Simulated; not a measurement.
# As2Se3: a trial structure relaxed, part 2 of 3

The task: take a trial cell of As2Se3 to zero force and stress.

DFT PBE, scalar-relativistic, plane waves, PAW.

## (4) Full relaxation

The end of the coarse run is made exact in the group found at a tolerance of 0.06 Å and reduced to its primitive cell.

Input file input.yaml:

```yaml
crystal:
  lattice:
    - [3.9774304627, 2.2963705483, 3.6787235297]
    - [-3.9774304627, 2.2963705483, 3.6787235297]
    - [0.0, -4.5927410966, 3.6787235297]
  atoms:
    - { symbol: As, position: [0.7655561022, 0.7655561022, 0.7655561022] }
    - { symbol: As, position: [0.2344438978, 0.2344438978, 0.2344438978] }
    - { symbol: Se, position: [0.0, 0.5, 0.0] }
    - { symbol: Se, position: [0.0, 0.0, 0.5] }
    - { symbol: Se, position: [0.5, 0.0, 0.0] }
basis:
  ecutwfc: 420
kpoints:
  mp_grid: { grid: [6, 6, 6] }
hamiltonian:
  xc: pbe
scf:
  occupations: { method: gaussian, width: 0.02 }
output:
  forces: true
  stress: true
  eigenvalues: true
  write_density: true
  write_potential: true
  elf: true
  volumetric_format: npy
relax:
  adjacent_minimum: "off"
  f_tol: 0.01
  max_steps: 80
  cell: { stress_tol: 0.05 }
```

Run with:

```bash
$ dft run input.yaml --threads 1 --pin off --max-ram 2560MiB --backend cpu --events-out ev --progress --plain --runs-dir out
```

Log:

```text
Warning: RAYON_NUM_THREADS=1 ignored (pool sized by the plan → 1); use --threads N
Engine: dft, aarch64-unknown-linux-gnu
Pseudopotentials: kind: paw
Pseudopotential: As, paw, valence charge 15, recommended cutoff 420 eV (normal), As.paw
Pseudopotential: Se, paw, valence charge 16, recommended cutoff 420 eV (normal), Se.paw
Functional definition: PBE
  parameter kappa = 0.804
  parameter beta = 0.06672455060314922
  exchange = pbe_x(kappa = kappa, mu = beta*pi^2/3)
  correlation = pbe_c(beta = beta)
Crystal: 5 atoms, lattice volume = 201.601 Å³
Basis set: ecut = 420 eV, 3955 PW (Γ), exchange–correlation on 80×80×80 points (8 copies of the dense FFT grid, shifted against one another)
Bands: 47, of which v1, the nominal top of the filled ones, is band 39 counted from 1 (38 counted from 0)
Symmetry: 12 space group operations
Space group: R-3m (ITA 166), of the structure as read, at distance tolerance 5.9e-5 Å
k-points: 32 of 216
Non-local potential: As, projectors of the file, l = 0: 2, l = 1: 2, l = 2: 3, l = 3: 1
Non-local potential: Se, projectors of the file, l = 0: 2, l = 1: 2, l = 2: 3, l = 3: 1
PAW form: soft (Blöchl's): semilocal exchange-correlation on the pseudo side does not see the compensation charge
PAW one-centre angular grid: As, 590 points (default); XC on 64 Gauss nodes
PAW one-centre angular grid: Se, 590 points (default); XC on 64 Gauss nodes
Initial density: superposition of atomic densities (neutral atoms: chi_scale 0, normalization atom), corrected by the library's trained network
Initial wavefunctions: pseudopotential atomic-orbital guess
Functional: x = pbe(κ = 0.804, μ = 0.2195149727645171), c = pbe(β = 0.06672455060314922)
SCF iter   1: F=—  HF=-26117.548507 eV  |F-HF|=—  |Δ(HF+E_count)|=         —  Δρ=3.10e-3  dr2=3.59e-2  ethr=1.77e-3  ⟨swp⟩=6.7  Hψ=5716  notcnv=0
preconditioner: auto → Resta (q_TF=auto, 2.329 Å⁻¹)  ε∞=3.2  [insulator: Δε(μ)=0.078 eV  Ē_g=9.314 eV  σ=0.020 eV  W_gap=0.99  n_scr=44 (ndim 8)  ℏωp=13.8 eV  f_vac=0.332  D(μ)=0.03/eV (n_scr^D=0)  ε∞_Penn≈3.2]
SCF iter   2: F=—  HF=-26117.542408 eV  |F-HF|=—  |Δ(HF+E_count)|=   6.10e-3  Δρ=1.26e-3  dr2=3.98e-3  ethr=4.60e-5  ⟨swp⟩=2.8  Hψ=2277  notcnv=0  defer=73
SCF iter   3: F=—  HF=-26117.542432 eV  |F-HF|=—  |Δ(HF+E_count)|=   2.41e-5  Δρ=6.15e-4  dr2=1.18e-3  ethr=5.10e-6  ⟨swp⟩=2.6  Hψ=2805  notcnv=0  defer=73
SCF iter   4: F=—  HF=-26117.542822 eV  |F-HF|=—  |Δ(HF+E_count)|=   3.90e-4  Δρ=1.60e-4  dr2=9.71e-5  ethr=1.52e-6  ⟨swp⟩=2.0  Hψ=1991  notcnv=0  defer=73
SCF iter   5: F=—  HF=-26117.542765 eV  |F-HF|=—  |Δ(HF+E_count)|=   5.72e-5  Δρ=6.54e-5  dr2=1.67e-5  ethr=1.24e-7  ⟨swp⟩=2.0  Hψ=2268  notcnv=0  defer=73
SCF iter   6: F=—  HF=-26117.542790 eV  |F-HF|=—  |Δ(HF+E_count)|=   2.47e-5  Δρ=1.59e-5  dr2=1.11e-6  ethr=2.14e-8  ⟨swp⟩=2.0  Hψ=2199  notcnv=0  defer=73
SCF iter   7: F=—  HF=-26117.542790 eV  |F-HF|=—  |Δ(HF+E_count)|=   5.72e-7  Δρ=7.17e-6  dr2=1.78e-7  ethr=1.43e-9  ⟨swp⟩=2.0  Hψ=2603  notcnv=0  defer=73
SCF iter   8: F=-26117.542791 eV  HF=-26117.542791 eV  |F-HF|=4.53e-8  |Δ(HF+E_count)|=   5.23e-7  Δρ=2.05e-6  dr2=1.89e-8  ethr=1.28e-10  ⟨swp⟩=13.1  Hψ=11408  notcnv=0
SCF 1 converged in 8 iterations: F = -26117.542791 eV  dr2 = 1.89e-8
relax step   1: F+E_penalty+E_count = -26117.54279073 eV  Δ(F+E_penalty+E_count) = +0.000e0 eV  max|allowed force component| = 1.696e-1 eV/Å  Δτ_max = 0.0000 Å  P = +0.311 GPa  Ω = 201.601 Å³  (8 SCF iters, dr2 threshold 1.00e-7 eV, accepted)
Crystal: 5 atoms, lattice volume = 201.917 Å³
Basis set: ecut = 420 eV, 3943 PW (Γ), exchange–correlation on 80×80×80 points (8 copies of the dense FFT grid, shifted against one another)
Initial density: handed on by an earlier stage of this run
Initial wavefunctions: those handed on with the density
iter 1 solved again at ethr=4.34e-6 eV; its pass at ethr=3.10e-3 eV (dr2=3.38e-3 eV) is discarded
SCF iter   1: F=—  HF=-26117.553230 eV  |F-HF|=—  |Δ(HF+E_count)|=         —  Δρ=1.46e-3  dr2=3.07e-3  ethr=4.34e-6  ⟨swp⟩=2.9  Hψ=6855  notcnv=0
preconditioner: auto → Resta (q_TF=auto, 2.328 Å⁻¹)  ε∞=3.2  [insulator: Δε(μ)=0.086 eV  Ē_g=9.253 eV  σ=0.020 eV  W_gap=0.76  n_scr=44 (ndim 8)  ℏωp=13.8 eV  f_vac=0.328  D(μ)=1.26/eV (n_scr^D=0)  ε∞_Penn≈3.2]
SCF iter   2: F=—  HF=-26117.552663 eV  |F-HF|=—  |Δ(HF+E_count)|=   5.68e-4  Δρ=6.74e-4  dr2=4.89e-4  ethr=3.94e-6  ⟨swp⟩=2.0  Hψ=2078  notcnv=0
preconditioner: auto → LDOS  [insulator: Δε(μ)=0.086 eV  Ē_g=9.252 eV  σ=0.020 eV  W_gap=0.86  n_scr=44 (ndim 8)  ℏωp=13.8 eV  f_vac=0.328  D(μ)=1.31/eV (n_scr^D=6)  ε∞_Penn≈3.2  β→1.0]
SCF iter   3: F=—  HF=-26117.552517 eV  |F-HF|=—  |Δ(HF+E_count)|=   1.46e-4  Δρ=1.52e-4  dr2=9.56e-5  ethr=6.27e-7  ⟨swp⟩=2.0  Hψ=2488  notcnv=0
SCF iter   4: F=—  HF=-26117.552489 eV  |F-HF|=—  |Δ(HF+E_count)|=   2.75e-5  Δρ=4.86e-5  dr2=6.99e-6  ethr=1.23e-7  ⟨swp⟩=2.0  Hψ=2731  notcnv=0
SCF iter   5: F=-26117.552488 eV  HF=-26117.552488 eV  |F-HF|=2.53e-9  |Δ(HF+E_count)|=   8.71e-7  Δρ=9.13e-6  dr2=1.55e-7  ethr=6.41e-10  ⟨swp⟩=8.1  Hψ=11262  notcnv=0
SCF 2 converged in 5 iterations: F = -26117.552488 eV  dr2 = 1.55e-7
relax step   2: F+E_penalty+E_count = -26117.55248831 eV  Δ(F+E_penalty+E_count) = -9.698e-3 eV  max|allowed force component| = 4.384e-2 eV/Å  Δτ_max = 0.0383 Å  P = -0.049 GPa  Ω = 201.917 Å³  energy of the carried Pulay correction = -1.591e-5 eV  (5 SCF iters, dr2 threshold 5.00e-7 eV, accepted)
Crystal: 5 atoms, lattice volume = 200.503 Å³
Basis set: ecut = 420 eV, 3913 PW (Γ), exchange–correlation on 80×80×80 points (8 copies of the dense FFT grid, shifted against one another)
iter 1 solved again at ethr=5.05e-6 eV; its pass at ethr=3.10e-3 eV (dr2=3.94e-3 eV) is discarded
SCF iter   1: F=—  HF=-26117.557372 eV  |F-HF|=—  |Δ(HF+E_count)|=         —  Δρ=1.80e-3  dr2=4.11e-3  ethr=5.05e-6  ⟨swp⟩=2.1  Hψ=7039  notcnv=0
preconditioner: auto → Resta (q_TF=auto, 2.331 Å⁻¹)  ε∞=3.3  [insulator: Δε(μ)=0.044 eV  Ē_g=9.247 eV  σ=0.020 eV  W_gap=0.82  n_scr=44 (ndim 8)  ℏωp=13.9 eV  f_vac=0.324  D(μ)=1.10/eV (n_scr^D=0)  ε∞_Penn≈3.3]
SCF iter   2: F=—  HF=-26117.556726 eV  |F-HF|=—  |Δ(HF+E_count)|=   6.46e-4  Δρ=8.46e-4  dr2=7.18e-4  ethr=5.05e-6  ⟨swp⟩=2.0  Hψ=2050  notcnv=0
SCF iter   3: F=—  HF=-26117.556754 eV  |F-HF|=—  |Δ(HF+E_count)|=   2.84e-5  Δρ=2.65e-4  dr2=1.52e-4  ethr=9.20e-7  ⟨swp⟩=2.0  Hψ=2476  notcnv=0
SCF iter   4: F=—  HF=-26117.556751 eV  |F-HF|=—  |Δ(HF+E_count)|=   3.39e-6  Δρ=7.79e-5  dr2=2.20e-5  ethr=1.94e-7  ⟨swp⟩=2.0  Hψ=2231  notcnv=0
SCF iter   5: F=—  HF=-26117.556616 eV  |F-HF|=—  |Δ(HF+E_count)|=   1.35e-4  Δρ=2.04e-5  dr2=2.09e-6  ethr=2.82e-8  ⟨swp⟩=2.0  Hψ=2747  notcnv=0
SCF iter   6: F=—  HF=-26117.556616 eV  |F-HF|=—  |Δ(HF+E_count)|=   1.86e-7  Δρ=1.10e-5  dr2=4.77e-7  ethr=2.68e-9  ⟨swp⟩=2.0  Hψ=2751  notcnv=0
SCF iter   7: F=-26117.556616 eV  HF=-26117.556616 eV  |F-HF|=3.50e-8  |Δ(HF+E_count)|=   5.18e-7  Δρ=3.65e-6  dr2=5.14e-8  ethr=1.54e-10  ⟨swp⟩=9.9  Hψ=10074  notcnv=0
SCF 3 converged in 7 iterations: F = -26117.556616 eV  dr2 = 5.14e-8
relax step   3: F+E_penalty+E_count = -26117.55661632 eV  Δ(F+E_penalty+E_count) = -4.128e-3 eV  max|allowed force component| = 5.031e-2 eV/Å  Δτ_max = 0.0462 Å  P = -0.139 GPa  Ω = 200.503 Å³  energy of the carried Pulay correction = +5.549e-5 eV  (7 SCF iters, dr2 threshold 1.20e-7 eV, accepted)
[... 11 lines left out ...]
relax step   4: F+E_penalty+E_count = -26117.55786468 eV  Δ(F+E_penalty+E_count) = -1.248e-3 eV  max|allowed force component| = 4.856e-3 eV/Å  Δτ_max = 0.0122 Å  P = +0.047 GPa  Ω = 201.629 Å³  energy of the carried Pulay correction = -1.395e-6 eV  (6 SCF iters, dr2 threshold 1.58e-7 eV, accepted)
[... 10 lines left out ...]
relax step   5: F+E_penalty+E_count = -26117.55818852 eV  Δ(F+E_penalty+E_count) = -3.238e-4 eV  max|allowed force component| = 1.284e-2 eV/Å  Δτ_max = 0.0066 Å  P = +0.072 GPa  Ω = 203.004 Å³  energy of the carried Pulay correction = -7.049e-5 eV  (6 SCF iters, dr2 threshold 9.87e-9 eV, accepted)
[... 11 lines left out ...]
relax step   6: F+E_penalty+E_count = -26117.55848805 eV  Δ(F+E_penalty+E_count) = -2.995e-4 eV  max|allowed force component| = 1.047e-3 eV/Å  Δτ_max = 0.0078 Å  P = +0.007 GPa  Ω = 205.058 Å³  energy of the carried Pulay correction = -1.728e-4 eV  (6 SCF iters, dr2 threshold 1.57e-8 eV, accepted)
[... 14 lines left out ...]
relax step   7: F+E_penalty+E_count = -26117.55853629 eV  Δ(F+E_penalty+E_count) = -4.824e-5 eV  max|allowed force component| = 6.667e-4 eV/Å  Δτ_max = 0.0094 Å  P = +0.001 GPa  Ω = 207.196 Å³  energy of the carried Pulay correction = -2.781e-4 eV  (9 SCF iters, accepted)
Initial wavefunctions: pseudopotential atomic-orbital guess (no wavefunctions were taken with the density)
iter 1 solved again at ethr=6.16e-8 eV; its pass at ethr=3.10e-3 eV (dr2=4.81e-5 eV) is discarded
SCF iter   1: F=—  HF=-26117.538842 eV  |F-HF|=—  |Δ(HF+E_count)|=         —  Δρ=4.16e-4  dr2=1.21e-5  ethr=6.16e-8  ⟨swp⟩=3.1  Hψ=9436  notcnv=0
preconditioner: auto → Resta (q_TF=auto, 2.318 Å⁻¹)  ε∞=3.2  [insulator: Δε(μ)=0.044 eV  Ē_g=9.241 eV  σ=0.020 eV  W_gap=0.81  n_scr=44 (ndim 8)  ℏωp=13.7 eV  f_vac=0.348  D(μ)=1.07/eV (n_scr^D=0)  ε∞_Penn≈3.2]
SCF iter   2: F=—  HF=-26117.552627 eV  |F-HF|=—  |Δ(HF+E_count)|=   1.38e-2  Δρ=2.10e-4  dr2=2.07e-6  ethr=1.55e-8  ⟨swp⟩=3.0  Hψ=2621  notcnv=0
SCF iter   3: F=—  HF=-26117.558647 eV  |F-HF|=—  |Δ(HF+E_count)|=   6.02e-3  Δρ=3.83e-5  dr2=3.72e-7  ethr=2.66e-9  ⟨swp⟩=3.0  Hψ=2609  notcnv=0
SCF iter   4: F=—  HF=-26117.558896 eV  |F-HF|=—  |Δ(HF+E_count)|=   2.49e-4  Δρ=9.52e-6  dr2=1.90e-7  ethr=4.77e-10  ⟨swp⟩=2.8  Hψ=2087  notcnv=0
SCF iter   5: F=—  HF=-26117.558907 eV  |F-HF|=—  |Δ(HF+E_count)|=   1.09e-5  Δρ=2.02e-6  dr2=2.68e-8  ethr=2.43e-10  ⟨swp⟩=2.9  Hψ=2758  notcnv=0
SCF iter   6: F=—  HF=-26117.558907 eV  |F-HF|=—  |Δ(HF+E_count)|=   1.57e-7  Δρ=9.58e-7  dr2=8.02e-9  ethr=3.43e-11  ⟨swp⟩=2.0  Hψ=2256  notcnv=0
SCF iter   7: F=—  HF=-26117.558907 eV  |F-HF|=—  |Δ(HF+E_count)|=   6.69e-9  Δρ=4.83e-7  dr2=1.86e-9  ethr=1.03e-11  ⟨swp⟩=2.0  Hψ=1716  notcnv=0
SCF iter   8: F=—  HF=-26117.558907 eV  |F-HF|=—  |Δ(HF+E_count)|=   2.77e-9  Δρ=1.77e-7  dr2=2.04e-10  ethr=2.38e-12  ⟨swp⟩=2.0  Hψ=1790  notcnv=0
SCF iter   9: F=-26117.558907 eV  HF=-26117.558907 eV  |F-HF|=7.64e-11  |Δ(HF+E_count)|=  6.18e-10  Δρ=5.50e-8  dr2=1.60e-11  ethr=1.00e-12  ⟨swp⟩=6.0  Hψ=6887  notcnv=0
the search or the solves at the SCF's close seem to have found levels that the self-consistency loop had missed (the run counts 1). By its estimate they hold under 1e-12 electrons; where the run keeps them, the occupations were computed again with them
SCF 8 converged in 9 iterations: F = -26117.558907 eV  dr2 = 1.60e-11
relax step   8: F+E_penalty+E_count = -26117.55890722 eV  Δ(F+E_penalty+E_count) = -3.709e-4 eV  max|allowed force component| = 6.100e-4 eV/Å  Δτ_max = 0.0000 Å  P = +0.002 GPa  Ω = 207.196 Å³  stress off target by 6.89e-3 GPa  SCF on the basis re-selected at this cell (its energy is not comparable with the rows above)  (9 SCF iters)
basis re-selected at this cell: Δ(F+E_penalty+E_count) = -3.709e-4 eV, ΔP = +0.001 GPa vs the last step (what re-selecting the basis moved, of the pressure what is left beyond the Pulay correction that the steps carried, after the strain that the cell walked since its last selection, with what the two solves' SCF thresholds leave and, on support functions, any second-order correction that the steps lacked; it is no measure of the basis error at this ecutwfc). This SCF's stress stands 6.89e-3 GPa from its target on what of the cell is left free (relax.cell.stress_tol is 5.00e-2 GPa) and its largest allowed force component is 6.10e-4 eV/Å (relax.f_tol is 1.00e-2 eV/Å): within both
SCF converged after 9 iterations
Free energy (F): -26117.558907 eV
Harris-Foulkes:  -26117.558907 eV  (|F-HF|=7.64e-11)
Internal energy: -26117.558694 eV  (E = F + TS)
E sigma→0 (E₀):  -26117.558801 eV
Entropy (-TS):   -0.000213 eV (-0.043 meV/atom)
Fermi energy:    2.250470 eV
--- Per-component energies (eV) ---
  E_band       = -2109.578992
  E_kinetic    = 553.094132
  E_local      = -14943.910109  (includes V_loc(G=0)·N_el)
  E_nonlocal   = -3127.115384
  E_hartree    = 7366.056780
  E_xc         = -466.032650
  E_vxc        = -445.699128  (∫ρ·V_xc dr)
  E_paw        = -9403.328060  (= ΣΔE_a)
  E_vpaw       = 1121.939887  (= ΣTr[D̂ρ^β])
  E_aug_tail   = -0.001765  (compensation charges beyond the density's cutoff)
  E_ewald      = -6096.321638
  E_smearing   = -0.000213  (= −TS)
  E_closure    = -0.000000  (closes the sum)
  Σ components = -26117.558907   (vs F -26117.558907, Δ=0.00e0)
--- Forces (eV/Å), atoms counted from 1 ---
  atom   1  As     0.00000000    -0.00000000    -0.00061001
  atom   2  As     0.00000000     0.00000000     0.00061001
  atom   3  Se    -0.00000000     0.00000000     0.00000000
  atom   4  Se    -0.00000000    -0.00000000    -0.00000000
  atom   5  Se    -0.00000000     0.00000000     0.00000000
  max |Σ_I F_I| component: 5.06e-19 eV/Å
--- Stress (GPa, compression-positive) ---
       -0.000260      -0.000000       0.000000
       -0.000000      -0.000260      -0.000000
        0.000000      -0.000000       0.006890
  P = ⅓ Tr σ = 0.0021 GPa (0.021 kbar)
--- Band table (eV; the first three rows and the last of 32) ---
  k-point 0: bands = ["-44.8451", "-44.8447", "-44.8447", "-44.7981", "-44.7980", "-44.7980", "-44.7483", "-44.7483", "-44.7479", "-44.6068", "-44.6068", "-44.6067", "-44.6033", "-44.6033", "-44.6033", "-33.9845", "-33.9845", "-33.9840", "-33.9840", "-33.9533", "-33.9533", "-33.9531", "-33.9531", "-33.9449", "-33.9447", "-11.6942", "-9.8525", "-9.8525", "-9.2419", "-5.2225", "-2.5858", "-2.5858", "-0.4017", "0.6208", "0.6208", "1.5216", "1.7730", "1.7730", "2.0373", "2.6475", "2.6475", "2.8870", "6.5166", "7.0498", "8.3444", "8.3444", "8.6218"]
  k-point 1: bands = ["-44.8450", "-44.8447", "-44.8447", "-44.7981", "-44.7980", "-44.7980", "-44.7483", "-44.7483", "-44.7480", "-44.6068", "-44.6068", "-44.6067", "-44.6033", "-44.6033", "-44.6033", "-33.9845", "-33.9845", "-33.9840", "-33.9840", "-33.9533", "-33.9533", "-33.9531", "-33.9531", "-33.9448", "-33.9447", "-11.6383", "-10.2036", "-9.8514", "-8.8166", "-5.5503", "-2.5826", "-2.2609", "-0.4299", "0.5449", "0.6365", "1.2238", "1.6006", "1.8798", "2.0595", "2.2640", "3.0288", "3.4331", "6.6626", "6.7880", "7.8644", "7.8702", "8.8740"]
  k-point 2: bands = ["-44.8450", "-44.8447", "-44.8447", "-44.7981", "-44.7980", "-44.7980", "-44.7483", "-44.7482", "-44.7480", "-44.6068", "-44.6068", "-44.6067", "-44.6033", "-44.6033", "-44.6033", "-33.9845", "-33.9844", "-33.9841", "-33.9840", "-33.9533", "-33.9533", "-33.9532", "-33.9531", "-33.9448", "-33.9447", "-11.4835", "-10.6505", "-9.8493", "-8.1639", "-6.2121", "-2.5764", "-1.6090", "-0.5640", "0.5058", "0.7052", "0.7637", "1.2242", "1.7748", "1.8269", "2.7155", "3.5474", "3.9375", "6.1818", "7.0744", "7.3224", "7.6442", "9.1789"]
  k-point 31: bands = ["-44.8450", "-44.8447", "-44.8447", "-44.7981", "-44.7980", "-44.7980", "-44.7483", "-44.7483", "-44.7479", "-44.6068", "-44.6068", "-44.6068", "-44.6033", "-44.6033", "-44.6033", "-33.9845", "-33.9845", "-33.9840", "-33.9840", "-33.9533", "-33.9533", "-33.9531", "-33.9531", "-33.9449", "-33.9447", "-11.6001", "-9.9020", "-9.9020", "-9.2749", "-5.2179", "-2.7185", "-2.7185", "-1.1756", "1.1091", "1.1091", "1.7895", "1.7895", "1.8519", "2.2842", "2.5274", "2.9210", "2.9210", "6.8158", "7.9310", "8.1693", "8.1693", "9.0447"]
--- Relaxed structure (7 steps of the walk, 7 accepted, 1 SCFs on fresh bases) ---
  F+E_penalty+E_count = -26117.55890722 eV   max|allowed force component| = 6.100e-4 eV/Å   (the final SCF, on the basis selected at the relaxed cell)
  cell:  # Å, volume = 207.1955 Å³
    - [3.938812418821134, 2.2740744102938226, 3.8553083997198363]
    - [-3.938812418821134, 2.2740744102938226, 3.8553083997198363]
    - [-3.690681598809489e-34, -4.548148820587645, 3.8553083997198363]
  atoms:
    - { symbol: As, position: [0.7611751823232751, 0.7611751823232751, 0.7611751823232751] }
    - { symbol: As, position: [0.23882481767672506, 0.23882481767672506, 0.23882481767672506] }
    - { symbol: Se, position: [0.0, 0.5, 2.7755575615628914e-17] }
    - { symbol: Se, position: [2.7755575615628914e-17, 2.7755575615628914e-17, 0.5] }
    - { symbol: Se, position: [0.5, 0.0, 2.7755575615628914e-17] }
```

Run time: 5.1 min. Hardware: 1 thread of Arm Neoverse N1, shared host; peak memory 0.56 GiB.

Relaxation path:

```
step  energy from step 1 (eV/cell)  largest force component (eV/Å)  pressure (GPa)  volume (Å³)
   1                        0.0000                          0.1696            0.31       201.60
   2                       -0.0097                          0.0438           -0.05       201.92
   3                       -0.0138                          0.0503           -0.14       200.50
   4                       -0.0151                          0.0049            0.05       201.63
   5                       -0.0154                          0.0128            0.07       203.00
   6                       -0.0157                          0.0010            0.01       205.06
   7                       -0.0157                          0.0007            0.00       207.20
   8                       -0.0161                          0.0006            0.00       207.20
```

Step 1 is the start. Step 8 repeats the geometry before it on a plane-wave basis chosen anew for that cell, so its energy need not be comparable with the rows above.

Lengths and angles in the start's conventional setting:

|  | before | after | change |
| --- | --- | --- | --- |
| a (Å) | 7.955 | 7.878 | -1.0 % |
| b (Å) | 7.955 | 7.878 | -1.0 % |
| c (Å) | 11.036 | 11.566 | +4.8 % |
| volume (Å³/atom) | 40.32 | 41.44 | +2.8 % |
| shortest distance (Å) | 2.415 | 2.422 | +0.3 % |
| space group (0.01 Å) | R-3m | R-3m | same |

Forces and stress were held to the start's 12 operations: a distortion of lower symmetry was not tested.

Axes a, b and c in the maps are those of this run's conventional cell (a, b, c = 7.878, 7.878, 11.566 Å).

Density in a lattice plane of the grid's cell (edges 7.88 and 11.57 Å, at 0.000 of the third edge), which holds As and Se.

Ten even steps from ' ' (0.00 e/Å³) to '@' (45.31 e/Å³):
```
                                
                                
                                
::                              
**..                          ..
                                
                                
                                
                                
              ..@@..            
                                
                                
                                
                                
**..                          ..
::                              
                                
                                
                                
                                
```
Columns run along the first of these edges and rows up along the second, over one cell in 16 and 20 even steps from the bottom left corner. Atoms in the plane (fractional): As at (1.00, 0.76), As at (0.00, 0.24), Se at (0.50, 0.50).

ELF in the same plane.

Values, 12 rows by 8 columns:
```
0.16 0.19 0.69 0.42 0.02 0.42 0.69 0.19
0.57 0.46 0.78 0.75 0.02 0.75 0.78 0.46
0.36 0.57 0.51 0.43 0.01 0.43 0.51 0.57
0.83 0.60 0.04 0.03 0.18 0.03 0.04 0.60
0.33 0.02 0.06 0.77 0.81 0.77 0.06 0.02
0.00 0.00 0.39 0.86 0.11 0.86 0.39 0.00
0.33 0.02 0.06 0.77 0.81 0.77 0.06 0.02
0.83 0.60 0.04 0.03 0.18 0.03 0.04 0.60
0.36 0.57 0.51 0.43 0.01 0.43 0.51 0.57
0.57 0.46 0.78 0.75 0.02 0.75 0.78 0.46
0.16 0.19 0.69 0.42 0.02 0.42 0.69 0.19
0.00 0.01 0.02 0.01 0.01 0.01 0.02 0.01
```
Columns run along the first of these edges and rows up along the second, over one cell in 8 and 12 even steps from the bottom left corner. Atoms in the plane (fractional): As at (1.00, 0.76), As at (0.00, 0.24), Se at (0.50, 0.50).

Both are smooth fields of the valence electrons: close to the nuclei they are not physical.

The highest ELF values outside the cores: 0.86 beside Se, off the lines to its neighbours, 1.0 Å from Se; 0.86 beside As, off the lines to its neighbours, 1.3 Å from As; 0.57 in the shell around As, 0.8 Å from As.

(Part 2 of 3 ends here.)
